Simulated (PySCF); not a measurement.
# From one method to the next for Ra

Starting from one script, swap the method and compare what comes out for Ra.

Program: PySCF 2.14.0. Level of theory: each script names its method and basis. These are calculated values, not measurements.

2 further runs of the same task are left out: 2 that didn't finish.

## Step 1: The atom

Ra: 1 atom, charge 0, spin multiplicity 1.

## Step 2: Base script

input.py reads:

```python
from pyscf import gto, scf

mol = gto.M(
    atom='Ra 0 0 0',
    basis='jorge-dzp-dkh',
    charge=0,
    spin=0,
    verbose=4,
)
mf = scf.RHF(mol)
mf = mf.sfx2c1e()
mf.kernel()
mf.analyze()
print('orbital energies (hartree):', mf.mo_energy[..., max(0, mol.nelec[1]-3):mol.nelec[0]+3].round(4))
```

On the command line:

```console
$ OMP_NUM_THREADS=1 python input.py
```

Output:

```text
PySCF version 2.14.0

[INPUT] verbose = 4
[INPUT] num. atoms = 1
[INPUT] num. electrons = 88
[INPUT] charge = 0
[INPUT] spin (= nelec alpha-beta = 2S) = 0
[INPUT] symmetry False subgroup None
[INPUT] Mole.unit = angstrom
[INPUT] Symbol           X                Y                Z      unit          X                Y                Z       unit  Magmom
[INPUT]  1 Ra     0.000000000000   0.000000000000   0.000000000000 AA    0.000000000000   0.000000000000   0.000000000000 Bohr   0.0

nuclear repulsion = 0
number of shells = 20
number of NR pGTOs = 143
number of NR cGTOs = 54
basis = jorge-dzp-dkh
ecp = {}

******** <class 'pyscf.x2c.sfx2c1e.sfX2C1eRHF'> ********
method = sfX2C1eRHF
initial guess = minao
damping factor = 0
level_shift factor = 0
DIIS = <class 'pyscf.scf.diis.CDIIS'>
diis_start_cycle = 1
diis_space = 8
diis_damp = 0
SCF conv_tol = 1e-09
SCF conv_tol_grad = None
SCF max_cycles = 50
direct_scf = True
direct_scf_tol = 1e-13

******** <class 'pyscf.x2c.sfx2c1e.SpinFreeX2CHelper'> ********
approx = 1e
xuncontract = 1
Set gradient conv threshold to 3.16228e-05
Initial guess from minao.
init E= -24955.6869266242
  HOMO = -0.200326347777248  LUMO = 0.102736167915136  gap/eV = 8.24675
cycle= 1 E= -24961.8185655369  delta_E= -6.13  |g|= 0.264  |ddm|= 1.03
  HOMO = -0.153988254223141  LUMO = 0.176063467606051  gap/eV = 8.98116
cycle= 2 E= -24961.8255334189  delta_E= -0.00697  |g|= 0.026  |ddm|= 1.78
  HOMO = -0.158395655038461  LUMO = 0.160292799191738  gap/eV = 8.67195
cycle= 3 E= -24961.8256865438  delta_E= -0.000153  |g|= 0.00279  |ddm|= 0.0777
  HOMO = -0.158385398543138  LUMO = 0.160173223256403  gap/eV = 8.66842
cycle= 4 E= -24961.8256921029  delta_E= -5.56e-06  |g|= 0.000675  |ddm|= 0.0565
  HOMO = -0.158450217178147  LUMO = 0.15985413634908  gap/eV = 8.66150
cycle= 5 E= -24961.8256924606  delta_E= -3.58e-07  |g|= 1.8e-05  |ddm|= 0.0159
  HOMO = -0.158448407206384  LUMO = 0.159860903421671  gap/eV = 8.66164
cycle= 6 E= -24961.8256924606  delta_E= -3.64e-11  |g|= 3.71e-07  |ddm|= 6.01e-05
  HOMO = -0.158448490789698  LUMO = 0.159860682039714  gap/eV = 8.66163
Extra cycle  E= -24961.8256924606  delta_E= -1.46e-11  |g|= 5.94e-08  |ddm|= 2.53e-06
converged SCF energy = -24961.8256924606
**** SCF Summaries ****
Total Energy =                      -24961.825692460639402
Nuclear Repulsion Energy =               0.000000000000000
One-electron Energy =               -33932.499006069556344
Two-electron Energy =                 8970.673313608918761
Two-electron Coulomb Energy =         9410.921723569237656
DFT Exchange-Correlation Energy =     -440.248409960318895
HOMO-LUMO gap [eV] =                     8.661633775568029
**** MO energy ****
MO #1   energy= -3845.17732840873  occ= 2
MO #2   energy= -712.687919701238  occ= 2
MO #3   energy= -605.531756829099  occ= 2
MO #4   energy= -605.531756829055  occ= 2
MO #5   energy= -605.531756829028  occ= 2
MO #6   energy= -180.147319138309  occ= 2
MO #7   energy= -148.995213096648  occ= 2
MO #8   energy= -148.995213096627  occ= 2
MO #9   energy= -148.995213096608  occ= 2
MO #10  energy= -118.87987258362   occ= 2
MO #11  energy= -118.879872583507  occ= 2
MO #12  energy= -118.879872583502  occ= 2
MO #13  energy= -118.879872583499  occ= 2
MO #14  energy= -118.879872583458  occ= 2
MO #15  energy= -45.8945455160429  occ= 2
MO #16  energy= -35.4616615513847  occ= 2
MO #17  energy= -35.4616615513742  occ= 2
MO #18  energy= -35.461661551363   occ= 2
MO #19  energy= -23.5538478252687  occ= 2
MO #20  energy= -23.5538478252509  occ= 2
MO #21  energy= -23.5538478252456  occ= 2
MO #22  energy= -23.5538478252293  occ= 2
MO #23  energy= -23.5538478251978  occ= 2
MO #24  energy= -11.4178207839953  occ= 2
MO #25  energy= -11.4178207839883  occ= 2
MO #26  energy= -11.4178207839819  occ= 2
MO #27  energy= -11.4178207839746  occ= 2
MO #28  energy= -11.4178207839735  occ= 2
MO #29  energy= -11.4178207839631  occ= 2
MO #30  energy= -11.4178207839622  occ= 2
MO #31  energy= -9.81991647822797  occ= 2
MO #32  energy= -6.88846019586575  occ= 2
MO #33  energy= -6.88846019586377  occ= 2
MO #34  energy= -6.88846019585653  occ= 2
MO #35  energy= -2.98655921802763  occ= 2
MO #36  energy= -2.98655921802466  occ= 2
MO #37  energy= -2.98655921800794  occ= 2
MO #38  energy= -2.98655921800526  occ= 2
MO #39  energy= -2.98655921799273  occ= 2
MO #40  energy= -1.53331995610988  occ= 2
MO #41  energy= -0.833325149034606 occ= 2
MO #42  energy= -0.833325149030568 occ= 2
MO #43  energy= -0.833325149027834 occ= 2
MO #44  energy= -0.158448490789698 occ= 2
MO #45  energy= 0.159860682039714  occ= 0
MO #46  energy= 0.159860682049001  occ= 0
MO #47  energy= 0.159860682058945  occ= 0
MO #48  energy= 0.159860682066049  occ= 0
MO #49  energy= 0.159860682069727  occ= 0
MO #50  energy= 0.478002044598378  occ= 0
MO #51  energy= 0.580477146838359  occ= 0
MO #52  energy= 0.580477146841757  occ= 0
MO #53  energy= 0.580477146849668  occ= 0
MO #54  energy= 3268.88262043022   occ= 0
 ** Mulliken pop on meta-lowdin orthogonal AOs  **
 ** Mulliken pop  **
pop of  0 Ra 1s           2.00000
pop of  0 Ra 2s           1.99991
pop of  0 Ra 3s           1.99996
pop of  0 Ra 4s           2.00000
pop of  0 Ra 5s           1.99985
pop of  0 Ra 6s           1.99945
pop of  0 Ra 7s           1.98712
pop of  0 Ra 8s           0.00715
pop of  0 Ra 9s           0.00656
pop of  0 Ra 2px          2.00000
pop of  0 Ra 2py          2.00000
pop of  0 Ra 2pz          2.00000
pop of  0 Ra 3px          2.00000
pop of  0 Ra 3py          2.00000
pop of  0 Ra 3pz          2.00000
pop of  0 Ra 4px          2.00000
pop of  0 Ra 4py          2.00000
pop of  0 Ra 4pz          2.00000
pop of  0 Ra 5px          2.00000
pop of  0 Ra 5py          2.00000
pop of  0 Ra 5pz          2.00000
pop of  0 Ra 6px          1.99984
pop of  0 Ra 6py          1.99984
pop of  0 Ra 6pz          1.99984
pop of  0 Ra 7px          0.00016
pop of  0 Ra 7py          0.00016
pop of  0 Ra 7pz          0.00016
pop of  0 Ra 3dxy         2.00000
pop of  0 Ra 3dyz         2.00000
pop of  0 Ra 3dz^2        2.00000
pop of  0 Ra 3dxz         2.00000
pop of  0 Ra 3dx2-y2      2.00000
pop of  0 Ra 4dxy         2.00000
pop of  0 Ra 4dyz         2.00000
pop of  0 Ra 4dz^2        2.00000
pop of  0 Ra 4dxz         2.00000
pop of  0 Ra 4dx2-y2      2.00000
pop of  0 Ra 5dxy         1.99999
pop of  0 Ra 5dyz         1.99999
pop of  0 Ra 5dz^2        1.99999
pop of  0 Ra 5dxz         1.99999
pop of  0 Ra 5dx2-y2      1.99999
pop of  0 Ra 6dxy         0.00001
pop of  0 Ra 6dyz         0.00001
pop of  0 Ra 6dz^2        0.00001
pop of  0 Ra 6dxz         0.00001
pop of  0 Ra 6dx2-y2      0.00001
pop of  0 Ra 4f-3         2.00000
pop of  0 Ra 4f-2         2.00000
pop of  0 Ra 4f-1         2.00000
pop of  0 Ra 4f+0         2.00000
pop of  0 Ra 4f+1         2.00000
pop of  0 Ra 4f+2         2.00000
pop of  0 Ra 4f+3         2.00000
 ** Mulliken atomic charges  **
charge of    0Ra =      0.00000
Dipole moment(X, Y, Z, Debye): -0.00000, -0.00000,  0.00000
orbital energies (hartree): [-0.8333 -0.8333 -0.1584  0.1599  0.1599  0.1599]
```

Wall time 1.4 s (1 thread of Intel Xeon Platinum 8488C, shared host); peak memory 0.14 GiB.

It gives: E(SCF) = -24961.825692 Eh, 6 cycles.

## Step 3: MP2

Variant 1 changes step after the SCF: analyze → mp2; frozen orbitals: none → 34.

input.py reads:

```python
from pyscf import gto, scf, mp

mol = gto.M(
    atom='Ra 0 0 0',
    basis='jorge-dzp-dkh',
    charge=0,
    spin=0,
    verbose=4,
)
mf = scf.RHF(mol)
mf = mf.sfx2c1e()
mf.kernel()
mp.MP2(mf, frozen=34).kernel()
mf.dip_moment()
print('orbital energies (hartree):', mf.mo_energy[..., max(0, mol.nelec[1]-3):mol.nelec[0]+3].round(4))
```

On the command line:

```console
$ OMP_NUM_THREADS=1 python input.py
```

Output (excerpt; [...] marks lines left out):

```text
[lines on the frontier levels of each cycle are left out]
[... 39 set-up lines left out, the same as in an earlier log ...]
init E= -24955.6869266242
cycle= 1 E= -24961.8185655369  delta_E= -6.13  |g|= 0.264  |ddm|= 1.03
cycle= 2 E= -24961.8255334189  delta_E= -0.00697  |g|= 0.026  |ddm|= 1.78
cycle= 3 E= -24961.8256865438  delta_E= -0.000153  |g|= 0.00279  |ddm|= 0.0777
cycle= 4 E= -24961.8256921029  delta_E= -5.56e-06  |g|= 0.000675  |ddm|= 0.0565
cycle= 5 E= -24961.8256924606  delta_E= -3.58e-07  |g|= 1.8e-05  |ddm|= 0.0159
cycle= 6 E= -24961.8256924606  delta_E= -3.64e-11  |g|= 3.71e-07  |ddm|= 6.01e-05
Extra cycle  E= -24961.8256924606  delta_E= -1.46e-11  |g|= 5.94e-08  |ddm|= 2.53e-06
converged SCF energy = -24961.8256924606

******** <class 'pyscf.mp.mp2.RMP2'> ********
nocc = 10, nmo = 20
frozen orbitals 34
E(RMP2) = -24961.88165266  E_corr = -0.055960199404
E(SCS-RMP2) = -24961.8771377734  E_corr = -0.051445312784024
E_corr(same-spin) = -0.0181233767316646
E_corr(oppo-spin) = -0.0378368226723354
Dipole moment(X, Y, Z, Debye): -0.00000, -0.00000,  0.00000
orbital energies (hartree): [-0.8333 -0.8333 -0.1584  0.1599  0.1599  0.1599]
```

Wall time 1.5 s (1 thread of Intel Xeon Platinum 8488C, shared host).

Outcome: E(SCF) = -24961.825692 Eh (no change), 6 cycles, E(MP2) − E(SCF) = -0.05596 Eh.

## Step 4: M06l (RKS)

Variant 2 changes functional: none (Hartree–Fock) → m06l; SCF type: RHF → RKS.

input.py, as its differences from that of step 2:

```diff
@@ -1,2 +1,2 @@
-from pyscf import gto, scf
+from pyscf import gto, dft
 
@@ -9,3 +9,3 @@
 )
-mf = scf.RHF(mol)
+mf = dft.RKS(mol, xc='m06l')
 mf = mf.sfx2c1e()
```

On the command line:

```console
$ OMP_NUM_THREADS=1 python input.py
```

Output:

```text
[... 19 set-up lines left out, the same as in an earlier log ...]
******** <class 'pyscf.x2c.sfx2c1e.sfX2C1eRKS'> ********
method = sfX2C1eRKS
[... 12 set-up lines left out, the same as in an earlier log ...]
XC library pyscf.dft.libxc version 7.0.0
    S. Lehtola, C. Steigemann, M. J.T. Oliveira, and M. A.L. Marques.,  SoftwareX 7, 1–5 (2018)
XC functionals = m06l
    Y. Zhao and D. G. Truhlar.,  J. Chem. Phys. 125, 194101 (2006)
    Y. Zhao and D. G. Truhlar.,  J. Chem. Phys. 125, 194101 (2006)
    Y. Zhao and D. G. Truhlar.,  Theor. Chem. Acc. 120, 215 (2008)
radial grids:
    Treutler-Ahlrichs [JCP 102, 346 (1995); DOI:10.1063/1.469408] (M4) radial grids
[... 1 set-up line left out, the same as in an earlier log ...]
becke partition: Becke, JCP 88, 2547 (1988); DOI:10.1063/1.454033
pruning grids: <function nwchem_prune>
grids dens level: 3
symmetrized grids: False
atomic radii adjust function: <function treutler_atomic_radii_adjust>
small_rho_cutoff = 0
[... 6 set-up lines left out, the same as in an earlier log ...]
tot grids = 24984
init E= -24961.5085529391
  HOMO = -0.168504445147537  LUMO = -0.0511861239083929  gap/eV = 3.19239
cycle= 1 E= -24967.3573109468  delta_E= -5.85  |g|= 0.463  |ddm|= 1.33
  HOMO = -0.117949592504711  LUMO = 0.0277518916522491  gap/eV = 3.96474
cycle= 2 E= -24967.365715214  delta_E= -0.0084  |g|= 0.101  |ddm|= 2.53
  HOMO = -0.127246276294041  LUMO = 0.0050203106513669  gap/eV = 3.59916
cycle= 3 E= -24967.3682237516  delta_E= -0.00251  |g|= 0.0329  |ddm|= 0.999
  HOMO = -0.125136073586924  LUMO = 0.0102872531696878  gap/eV = 3.68506
cycle= 4 E= -24967.3685249523  delta_E= -0.000301  |g|= 0.000117  |ddm|= 0.249
  HOMO = -0.125135374154062  LUMO = 0.0102895292002195  gap/eV = 3.68510
cycle= 5 E= -24967.3685249563  delta_E= -3.99e-09  |g|= 3.74e-06  |ddm|= 0.000381
  HOMO = -0.125137250412601  LUMO = 0.0102858617688935  gap/eV = 3.68505
cycle= 6 E= -24967.3685249563  delta_E= -7.28e-12  |g|= 1.26e-07  |ddm|= 7.44e-05
  HOMO = -0.125137192481103  LUMO = 0.0102859991757493  gap/eV = 3.68505
Extra cycle  E= -24967.3685249563  delta_E= -1.09e-11  |g|= 1.67e-08  |ddm|= 3.46e-06
converged SCF energy = -24967.3685249563
**** SCF Summaries ****
Total Energy =                      -24967.368524956287729
Nuclear Repulsion Energy =               0.000000000000000
One-electron Energy =               -33933.377380907419138
Two-electron Energy =                 8966.008855951131409
Two-electron Coulomb Energy =         9411.821404984753826
DFT Exchange-Correlation Energy =     -445.812549033622531
HOMO-LUMO gap [eV] =                     3.685052744235054
**** MO energy ****
MO #1   energy= -3818.74134776638  occ= 2
MO #2   energy= -703.017287088358  occ= 2
MO #3   energy= -597.08602699787   occ= 2
MO #4   energy= -597.086026997829  occ= 2
MO #5   energy= -597.086026997798  occ= 2
MO #6   energy= -175.475489502246  occ= 2
MO #7   energy= -144.929108246831  occ= 2
MO #8   energy= -144.92910824681   occ= 2
MO #9   energy= -144.929108246791  occ= 2
MO #10  energy= -115.474683661594  occ= 2
MO #11  energy= -115.474683661486  occ= 2
MO #12  energy= -115.474683661484  occ= 2
MO #13  energy= -115.474683661477  occ= 2
MO #14  energy= -115.474683661433  occ= 2
MO #15  energy= -43.4340987012442  occ= 2
MO #16  energy= -33.2913216773812  occ= 2
MO #17  energy= -33.2913216773705  occ= 2
MO #18  energy= -33.2913216773589  occ= 2
MO #19  energy= -21.8446991815179  occ= 2
MO #20  energy= -21.8446991814938  occ= 2
MO #21  energy= -21.8446991814911  occ= 2
MO #22  energy= -21.8446991814765  occ= 2
MO #23  energy= -21.8446991814445  occ= 2
MO #24  energy= -10.3083921116433  occ= 2
MO #25  energy= -10.308392111634   occ= 2
MO #26  energy= -10.3083921116277  occ= 2
MO #27  energy= -10.3083921116223  occ= 2
MO #28  energy= -10.30839211162    occ= 2
MO #29  energy= -10.3083921116121  occ= 2
MO #30  energy= -10.3083921116092  occ= 2
MO #31  energy= -8.90531051055728  occ= 2
MO #32  energy= -6.13765862569031  occ= 2
MO #33  energy= -6.13765862568775  occ= 2
MO #34  energy= -6.13765862568164  occ= 2
MO #35  energy= -2.60997437388206  occ= 2
MO #36  energy= -2.60997437387513  occ= 2
MO #37  energy= -2.60997437386268  occ= 2
MO #38  energy= -2.60997437385877  occ= 2
MO #39  energy= -2.60997437384765  occ= 2
MO #40  energy= -1.20833247962462  occ= 2
MO #41  energy= -0.645751969204888 occ= 2
MO #42  energy= -0.645751969200665 occ= 2
MO #43  energy= -0.645751969198033 occ= 2
MO #44  energy= -0.125137192481103 occ= 2
MO #45  energy= 0.0102859991757493 occ= 0
MO #46  energy= 0.010285999178689  occ= 0
MO #47  energy= 0.0102859991878633 occ= 0
MO #48  energy= 0.0102859991961751 occ= 0
MO #49  energy= 0.0102859992058737 occ= 0
MO #50  energy= 0.32606059632133   occ= 0
MO #51  energy= 0.395484084777953  occ= 0
MO #52  energy= 0.395484084782296  occ= 0
MO #53  energy= 0.395484084787791  occ= 0
MO #54  energy= 3251.2303415607    occ= 0
 ** Mulliken pop on meta-lowdin orthogonal AOs  **
 ** Mulliken pop  **
pop of  0 Ra 1s           2.00000
pop of  0 Ra 2s           1.99991
pop of  0 Ra 3s           1.99997
pop of  0 Ra 4s           2.00000
pop of  0 Ra 5s           1.99988
pop of  0 Ra 6s           1.99987
pop of  0 Ra 7s           1.99699
pop of  0 Ra 8s           0.00167
pop of  0 Ra 9s           0.00171
pop of  0 Ra 2px          2.00000
pop of  0 Ra 2py          2.00000
pop of  0 Ra 2pz          2.00000
pop of  0 Ra 3px          2.00000
pop of  0 Ra 3py          2.00000
pop of  0 Ra 3pz          2.00000
pop of  0 Ra 4px          2.00000
pop of  0 Ra 4py          2.00000
pop of  0 Ra 4pz          2.00000
pop of  0 Ra 5px          2.00000
pop of  0 Ra 5py          2.00000
pop of  0 Ra 5pz          2.00000
pop of  0 Ra 6px          2.00000
pop of  0 Ra 6py          2.00000
pop of  0 Ra 6pz          2.00000
pop of  0 Ra 7px          0.00001
pop of  0 Ra 7py          0.00001
pop of  0 Ra 7pz          0.00001
pop of  0 Ra 3dxy         2.00000
pop of  0 Ra 3dyz         2.00000
pop of  0 Ra 3dz^2        2.00000
pop of  0 Ra 3dxz         2.00000
pop of  0 Ra 3dx2-y2      2.00000
pop of  0 Ra 4dxy         2.00000
pop of  0 Ra 4dyz         2.00000
pop of  0 Ra 4dz^2        2.00000
pop of  0 Ra 4dxz         2.00000
pop of  0 Ra 4dx2-y2      2.00000
pop of  0 Ra 5dxy         2.00000
pop of  0 Ra 5dyz         2.00000
pop of  0 Ra 5dz^2        2.00000
pop of  0 Ra 5dxz         2.00000
pop of  0 Ra 5dx2-y2      2.00000
pop of  0 Ra 6dxy         0.00001
pop of  0 Ra 6dyz         0.00001
pop of  0 Ra 6dz^2        0.00001
pop of  0 Ra 6dxz         0.00001
pop of  0 Ra 6dx2-y2      0.00001
pop of  0 Ra 4f-3         2.00000
pop of  0 Ra 4f-2         2.00000
pop of  0 Ra 4f-1         2.00000
pop of  0 Ra 4f+0         2.00000
pop of  0 Ra 4f+1         2.00000
pop of  0 Ra 4f+2         2.00000
pop of  0 Ra 4f+3         2.00000
 ** Mulliken atomic charges  **
charge of    0Ra =      0.00000
Dipole moment(X, Y, Z, Debye): -0.00000, -0.00000,  0.00000
orbital energies (hartree): [-0.6458 -0.6458 -0.1251  0.0103  0.0103  0.0103]
```

It took 2.3 s on 1 thread of Intel Xeon Platinum 8488C, shared host; peak memory 0.19 GiB.

Outcome: E(SCF) = -24967.368525 Eh, 6 cycles.

(Part 1 of 2 ends here.)
